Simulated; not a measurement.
# Cu: biaxial against axial strain, part 2 of 2

Aim: for Cu, map the energy over biaxial and axial strain.

DFT r2SCAN, scalar-relativistic, plane waves, PAW. The steps go on from the part before.

### Step 16. At p = -0.025, q = 0.050

This is Cu in the hcp structure; at room conditions it is fcc.

The input, input.yaml:

```yaml
crystal:
  lattice:
    - [2.4707442531, 0.0, 0.0]
    - [-1.2353721265, 2.1397272894, 0.0]
    - [0.0, 0.0, 4.31819955]
  atoms:
    - { symbol: Cu, position: [0.3333333333, 0.6666666667, 0.25] }
    - { symbol: Cu, position: [0.6666666667, 0.3333333333, 0.75] }
basis:
  ecutwfc: 500
kpoints:
  mp_grid: { grid: [24, 24, 12] }
hamiltonian:
  xc: r2scan
scf:
  occupations: { method: gaussian, width: 0.15 }
output:
  forces: true
  stress: true
  eigenvalues: true
```

Launch:

```
$ dft run input.yaml --threads 1 --pin off --max-ram 2560MiB --backend cpu --events-out ev --progress --plain --runs-dir out
```

The program printed, shortened:

```text
Warning: RAYON_NUM_THREADS=1 ignored (pool sized by the plan → 1); use --threads N
[...]
Pseudopotentials: kind: paw
Pseudopotential: Cu, paw, valence charge 19, recommended cutoff 500 eV (meta_gga), Cu.paw
Functional definition: r2SCAN
[...]
Crystal: 2 atoms, lattice volume = 22.829 Å³
Basis set: ecut = 500 eV, 597 PW (Γ), exchange–correlation on 80×80×128 points (64 copies of the dense FFT grid, shifted against one another)
[...]
Entropy (-TS):   -0.009183 eV (-4.591 meV/atom)
Fermi energy:    17.320457 eV
[...]
--- Forces (eV/Å), atoms counted from 1 ---
  atom   1  Cu     0.00000000     0.00000000     0.00000000
  atom   2  Cu    -0.00000000    -0.00000000     0.00000000
[...]
--- Stress (GPa, compression-positive) ---
        5.664170      -0.000000       0.000000
       -0.000000       5.664170       0.000000
        0.000000       0.000000      -7.142915
  P = ⅓ Tr σ = 1.3951 GPa (13.951 kbar)
--- Band table (eV; the first three rows and the last of 427) ---
[... band rows left out ...]
[...]
```

Run time: 43 s. Hardware: 1 thread of Intel Xeon at 2.50GHz (Skylake/Cascade Lake), shared host; peak memory 0.56 GiB.

### Step 17. Point p = 0.000, q = -0.025

input.yaml, as its differences from that of step 16:

```diff
@@ -2,5 +2,5 @@
   lattice:
-    - [2.4707442531, 0.0, 0.0]
-    - [-1.2353721265, 2.1397272894, 0.0]
-    - [0.0, 0.0, 4.31819955]
+    - [2.5340966698, 0.0, 0.0]
+    - [-1.2670483349, 2.1945920917, 0.0]
+    - [0.0, 0.0, 4.009756725]
   atoms:
@@ -20 +20,5 @@
   eigenvalues: true
+  write_density: true
+  write_potential: true
+  elf: true
+  volumetric_format: npy
```

Launch:

```
$ dft run input.yaml --threads 1 --pin off --max-ram 2560MiB --backend cpu --events-out ev --progress --plain --runs-dir out
```

The program printed, shortened:

```text
Warning: RAYON_NUM_THREADS=1 ignored (pool sized by the plan → 1); use --threads N
[...]
[... 3 set-up lines as earlier in the session ...]
[...]
Crystal: 2 atoms, lattice volume = 22.299 Å³
Basis set: ecut = 500 eV, 579 PW (Γ), exchange–correlation on 80×80×120 points (64 copies of the dense FFT grid, shifted against one another)
[...]
Entropy (-TS):   -0.005718 eV (-2.859 meV/atom)
Fermi energy:    17.826475 eV
[...]
--- Forces (eV/Å), atoms counted from 1 ---
  atom   1  Cu     0.00000000    -0.00000000     0.00000000
  atom   2  Cu    -0.00000000     0.00000000    -0.00000000
[...]
--- Stress (GPa, compression-positive) ---
        2.360981       0.000000      -0.000000
        0.000000       2.360981      -0.000000
       -0.000000      -0.000000       9.733729
  P = ⅓ Tr σ = 4.8186 GPa (48.186 kbar)
--- Band table (eV; the first three rows and the last of 427) ---
[... band rows left out ...]
[...]
```

It took 60 s on 1 thread of Intel Xeon at 2.50GHz (Skylake/Cascade Lake), shared host; peak memory 0.54 GiB.

Density in a lattice plane of the grid's cell (edges 2.53 and 4.01 Å, at 0.333 of the third edge), which holds Cu.

Ten even steps from ' ' (0.23 e/Å³) to '@' (57.75 e/Å³):
```
                                
                                
                  ..::::....    
                ..==**##==::    
                ::++@@@@**--..  
                ..==**##==::    
                  ..::::....    
                                
                                
                                
                                
                                
                                
                                
                                
                                
                                
                                
                                
                                
```
Columns run along the first of these edges and rows up along the second, over one cell in 16 and 20 even steps from the bottom left corner. Atoms in the plane (fractional): Cu at (0.67, 0.75).

ELF in the same plane.

Ten even steps from '0' (0.16) to '9' (0.90):
```
0111100000000000
0011000000111000
0000000012443200
0000000136886410
0000000147998520
0000000136886410
0000000013443210
0011000001111000
0111100000000000
0000000000000000
0000000111111110
0000000011111100
0000000011121100
0000000001111000
0000000001111000
0000000001111000
0000000011121100
0000000011221110
0000000111111110
1100010000000000
```
Columns run along the first of these edges and rows up along the second, over one cell in 16 and 20 even steps from the bottom left corner. Atoms in the plane (fractional): Cu at (0.67, 0.75).

Both are smooth fields of the valence electrons: close to the nuclei they are not physical.

### Step 18. Point p = 0.000, q = 0.025

input.yaml, as its differences from that of step 17:

```diff
@@ -4,3 +4,3 @@
     - [-1.2670483349, 2.1945920917, 0.0]
-    - [0.0, 0.0, 4.009756725]
+    - [0.0, 0.0, 4.215385275]
   atoms:
```

Launch:

```
$ dft run input.yaml --threads 1 --pin off --max-ram 2560MiB --backend cpu --events-out ev --progress --plain --runs-dir out
```

The program printed, shortened:

```text
[...]
SCF converged after 7 iterations
Free energy (F): -13262.452979 eV
[...]
E sigma→0 (E₀):  -13262.449654 eV
Entropy (-TS):   -0.006650 eV (-3.325 meV/atom)
Fermi energy:    16.707367 eV
[...]
--- Forces (eV/Å), atoms counted from 1 ---
  atom   1  Cu    -0.00000000     0.00000000    -0.00000000
  atom   2  Cu    -0.00000000    -0.00000000     0.00000000
[...]
--- Stress (GPa, compression-positive) ---
       -2.621573       0.000000       0.000000
       -0.000000      -2.621573      -0.000000
        0.000000      -0.000000      -5.269507
  P = ⅓ Tr σ = -3.5042 GPa (-35.042 kbar)
--- Band table (eV; the first three rows and the last of 427) ---
  k-point 0: bands = ["-99.7274", "-99.7143", "-55.5902", "-55.5046", "-55.5046", "-55.4895", "-55.4895", "-55.4833", "6.9351", "11.3957", "13.5225", "13.6413", "13.6413", "13.8425", "13.8425", "14.1943", "14.1943", "14.9140", "14.9140", "15.4435", "20.4625", "39.1887", "39.8483"]
[...]
```

Run time: 64 s. Hardware: 1 thread of Intel Xeon at 2.50GHz (Skylake/Cascade Lake), shared host; peak memory 0.55 GiB.

Density in a lattice plane of the grid's cell (edges 2.53 and 4.22 Å, at 0.333 of the third edge), which holds Cu.

Ten even steps from '0' (0.20 e/Å³) to '9' (52.97 e/Å³):
```
00000000000000
00000000000000
00000000122100
00000002476310
00000002699510
00000002476310
00000000122100
00000000000000
00000000000000
00000000000000
00000000000000
00000000000000
00000000000000
00000000000000
00000000000000
00000000000000
00000000000000
00000000000000
00000000000000
00000000000000
```
Columns run along the first of these edges and rows up along the second, over one cell in 14 and 20 even steps from the bottom left corner. Atoms in the plane (fractional): Cu at (0.67, 0.75).

ELF in the same plane.

Ten even steps from '0' (0.16) to '9' (0.87):
```
01111000000000
00110000011000
00100001343210
00000013687520
00000014799630
00000013687520
00100001343210
00110000011000
01111000000000
11111100000000
00000011111111
00000001122110
00000001122100
00000000111100
00000000111100
00000000111100
00000001122100
00000001122110
00000011111111
11111100000000
```
Columns run along the first of these edges and rows up along the second, over one cell in 14 and 20 even steps from the bottom left corner. Atoms in the plane (fractional): Cu at (0.67, 0.75).

Both are smooth fields of the valence electrons: close to the nuclei they are not physical.

### Step 19. Point p = 0.025, q = -0.050

input.yaml, as its differences from that of step 18:

```diff
@@ -2,5 +2,5 @@
   lattice:
-    - [2.5340966698, 0.0, 0.0]
-    - [-1.2670483349, 2.1945920917, 0.0]
-    - [0.0, 0.0, 4.215385275]
+    - [2.5974490865, 0.0, 0.0]
+    - [-1.2987245433, 2.249456894, 0.0]
+    - [0.0, 0.0, 3.90694245]
   atoms:
@@ -20,5 +20 @@
   eigenvalues: true
-  write_density: true
-  write_potential: true
-  elf: true
-  volumetric_format: npy
```

Launch:

```
$ dft run input.yaml --threads 1 --pin off --max-ram 2560MiB --backend cpu --events-out ev --progress --plain --runs-dir out
```

The program printed, shortened:

```text
[...]
SCF converged after 7 iterations
Free energy (F): -13262.395646 eV
[...]
E sigma→0 (E₀):  -13262.392366 eV
Entropy (-TS):   -0.006559 eV (-3.280 meV/atom)
Fermi energy:    17.319553 eV
[...]
--- Forces (eV/Å), atoms counted from 1 ---
  atom   1  Cu     0.00000000     0.00000000     0.00000000
  atom   2  Cu    -0.00000000    -0.00000000     0.00000000
[...]
--- Stress (GPa, compression-positive) ---
       -3.277800      -0.000000       0.000000
       -0.000000      -3.277800       0.000000
        0.000000       0.000000      11.924917
  P = ⅓ Tr σ = 1.7898 GPa (17.898 kbar)
--- Band table (eV; the first three rows and the last of 427) ---
  k-point 0: bands = ["-99.2147", "-99.1912", "-55.1265", "-54.9939", "-54.9939", "-54.9689", "-54.9640", "-54.9640", "7.3056", "11.9787", "14.1221", "14.1221", "14.3816", "14.4200", "14.4200", "14.4312", "14.4312", "15.4859", "15.4859", "17.0127", "22.6981", "38.5719", "38.5778"]
[...]
```

Wall time 44 s (1 thread of Intel Xeon at 2.50GHz (Skylake/Cascade Lake), shared host); peak memory 0.56 GiB.

### Step 20. p = 0.025, q = 0.000

input.yaml, as its differences from that of step 19:

```diff
@@ -4,3 +4,3 @@
     - [-1.2987245433, 2.249456894, 0.0]
-    - [0.0, 0.0, 3.90694245]
+    - [0.0, 0.0, 4.112571]
   atoms:
```

Launch:

```
$ dft run input.yaml --threads 1 --pin off --max-ram 2560MiB --backend cpu --events-out ev --progress --plain --runs-dir out
```

The program printed, shortened:

```text
Warning: RAYON_NUM_THREADS=1 ignored (pool sized by the plan → 1); use --threads N
[...]
[... 3 set-up lines as earlier in the session ...]
[...]
Crystal: 2 atoms, lattice volume = 24.029 Å³
Basis set: ecut = 500 eV, 615 PW (Γ), exchange–correlation on 80×80×120 points (64 copies of the dense FFT grid, shifted against one another)
[...]
Entropy (-TS):   -0.005877 eV (-2.939 meV/atom)
Fermi energy:    16.195016 eV
[...]
--- Forces (eV/Å), atoms counted from 1 ---
  atom   1  Cu     0.00000000    -0.00000000     0.00000000
  atom   2  Cu    -0.00000000     0.00000000     0.00000000
[...]
--- Stress (GPa, compression-positive) ---
       -8.541534       0.000000       0.000000
        0.000000      -8.541534      -0.000000
        0.000000      -0.000000      -3.050350
  P = ⅓ Tr σ = -6.7111 GPa (-67.111 kbar)
--- Band table (eV; the first three rows and the last of 427) ---
[... band rows left out ...]
[...]
```

Run time: 43 s. Hardware: 1 thread of Intel Xeon at 2.50GHz (Skylake/Cascade Lake), shared host; peak memory 0.57 GiB.

### Step 21. At p = 0.025, q = 0.050

input.yaml, as its differences from that of step 20:

```diff
@@ -4,3 +4,3 @@
     - [-1.2987245433, 2.249456894, 0.0]
-    - [0.0, 0.0, 4.112571]
+    - [0.0, 0.0, 4.31819955]
   atoms:
```

Launch:

```
$ dft run input.yaml --threads 1 --pin off --max-ram 2560MiB --backend cpu --events-out ev --progress --plain --runs-dir out
```

The program printed, shortened:

```text
[...]
SCF converged after 8 iterations
Free energy (F): -13262.361682 eV
[...]
E sigma→0 (E₀):  -13262.358208 eV
Entropy (-TS):   -0.006948 eV (-3.474 meV/atom)
Fermi energy:    15.189421 eV
[...]
--- Forces (eV/Å), atoms counted from 1 ---
  atom   1  Cu     0.00000000     0.00000000     0.00000000
  atom   2  Cu    -0.00000000    -0.00000000     0.00000000
[...]
--- Stress (GPa, compression-positive) ---
      -11.606493       0.000000      -0.000000
        0.000000     -11.606493      -0.000000
       -0.000000      -0.000000     -13.354622
  P = ⅓ Tr σ = -12.1892 GPa (-121.892 kbar)
--- Band table (eV; the first three rows and the last of 427) ---
  k-point 0: bands = ["-101.0694", "-101.0602", "-56.9226", "-56.8605", "-56.8605", "-56.8490", "-56.8490", "-56.8428", "5.9837", "10.2862", "12.2312", "12.3358", "12.3358", "12.5142", "12.5142", "12.8258", "12.8258", "13.4699", "13.4699", "14.1587", "18.5889", "37.0325", "37.1744"]
[...]
```

Run time: 46 s. Hardware: 1 thread of Intel Xeon at 2.50GHz (Skylake/Cascade Lake), shared host; peak memory 0.58 GiB.

### Step 22. Point p = 0.050, q = -0.025

input.yaml, as its differences from that of step 21:

```diff
@@ -2,5 +2,5 @@
   lattice:
-    - [2.5974490865, 0.0, 0.0]
-    - [-1.2987245433, 2.249456894, 0.0]
-    - [0.0, 0.0, 4.31819955]
+    - [2.6608015033, 0.0, 0.0]
+    - [-1.3304007516, 2.3043216963, 0.0]
+    - [0.0, 0.0, 4.009756725]
   atoms:
```

Launch:

```
$ dft run input.yaml --threads 1 --pin off --max-ram 2560MiB --backend cpu --events-out ev --progress --plain --runs-dir out
```

The program printed, shortened:

```text
[...]
SCF converged after 7 iterations
Free energy (F): -13262.356436 eV
[...]
E sigma→0 (E₀):  -13262.352974 eV
Entropy (-TS):   -0.006923 eV (-3.461 meV/atom)
Fermi energy:    15.738745 eV
[...]
--- Forces (eV/Å), atoms counted from 1 ---
  atom   1  Cu     0.00000000    -0.00000000    -0.00000000
  atom   2  Cu    -0.00000000     0.00000000     0.00000000
[...]
--- Stress (GPa, compression-positive) ---
      -12.223206      -0.000000      -0.000000
       -0.000000     -12.223206      -0.000000
       -0.000000      -0.000000      -1.280249
  P = ⅓ Tr σ = -8.5756 GPa (-85.756 kbar)
--- Band table (eV; the first three rows and the last of 427) ---
  k-point 0: bands = ["-100.6065", "-100.5901", "-56.5001", "-56.3969", "-56.3969", "-56.3822", "-56.3744", "-56.3744", "6.3119", "10.8329", "12.7744", "12.7744", "12.9960", "13.0361", "13.0361", "13.0489", "13.0489", "13.9866", "13.9866", "15.5733", "20.6574", "35.9632", "35.9632"]
[...]
```

Run time: 45 s. Hardware: 1 thread of Intel Xeon at 2.50GHz (Skylake/Cascade Lake), shared host; peak memory 0.57 GiB.

### Step 23. Point p = 0.050, q = 0.025

input.yaml, as its differences from that of step 22:

```diff
@@ -4,3 +4,3 @@
     - [-1.3304007516, 2.3043216963, 0.0]
-    - [0.0, 0.0, 4.009756725]
+    - [0.0, 0.0, 4.215385275]
   atoms:
```

Launch:

```
$ dft run input.yaml --threads 1 --pin off --max-ram 2560MiB --backend cpu --events-out ev --progress --plain --runs-dir out
```

The program printed, shortened:

```text
Warning: RAYON_NUM_THREADS=1 ignored (pool sized by the plan → 1); use --threads N
[...]
[... 3 set-up lines as earlier in the session ...]
[...]
Crystal: 2 atoms, lattice volume = 25.846 Å³
Basis set: ecut = 500 eV, 639 PW (Γ), exchange–correlation on 80×80×128 points (64 copies of the dense FFT grid, shifted against one another)
[...]
Entropy (-TS):   -0.006268 eV (-3.134 meV/atom)
Fermi energy:    14.724945 eV
[...]
--- Forces (eV/Å), atoms counted from 1 ---
  atom   1  Cu     0.00000000     0.00000000     0.00000000
  atom   2  Cu    -0.00000000    -0.00000000     0.00000000
[...]
--- Stress (GPa, compression-positive) ---
      -15.592528      -0.000000       0.000000
        0.000000     -15.592528       0.000000
        0.000000       0.000000     -11.532771
  P = ⅓ Tr σ = -14.2393 GPa (-142.393 kbar)
--- Band table (eV; the first three rows and the last of 427) ---
[... band rows left out ...]
[...]
```

Wall time 46 s (1 thread of Intel Xeon at 2.50GHz (Skylake/Cascade Lake), shared host); peak memory 0.58 GiB.

### Step 24. All points together

Energy above the undisturbed cell in meV/atom; points alike by symmetry are filled in, and a dash was not computed:

```csv
p \ q,-0.050,-0.025,0.000,0.025,0.050
-0.050,163.3,111.6,80.0,65.0,63.3
-0.025,75.6,–,17.4,–,19.2
0.000,35.7,9.8,0.0,3.6,18.0
0.025,32.2,–,17.1,–,49.2
0.050,55.6,51.8,59.9,78.1,104.7
```

Pressure in GPa:

```csv
p \ q,-0.050,-0.025,0.000,0.025,0.050
-0.050,37.1,29.0,22.3,16.8,12.2
-0.025,21.9,–,9.7,–,1.4
0.000,10.4,4.8,0.2,-3.5,-6.5
0.025,1.8,–,-6.7,–,-12.2
0.050,-4.7,-8.6,-11.7,-14.2,-16.2
```

### Step 25. What came out

This closing draws on all 2 parts.

| quantity | value |
| --- | --- |
| highest point | 163.3 meV/atom at (p, q) = (-0.050, -0.050) |
| lowest point away from the origin | 3.6 meV/atom at (0.000, 0.025) |

**Reading.** No computed point lies below the origin. At |p| = |q| = 0.050, points where p and q have the same sign cost 134.0 meV/atom on average, those of opposite sign 59.5: stretching in the plane is cheaper with a contraction along z.
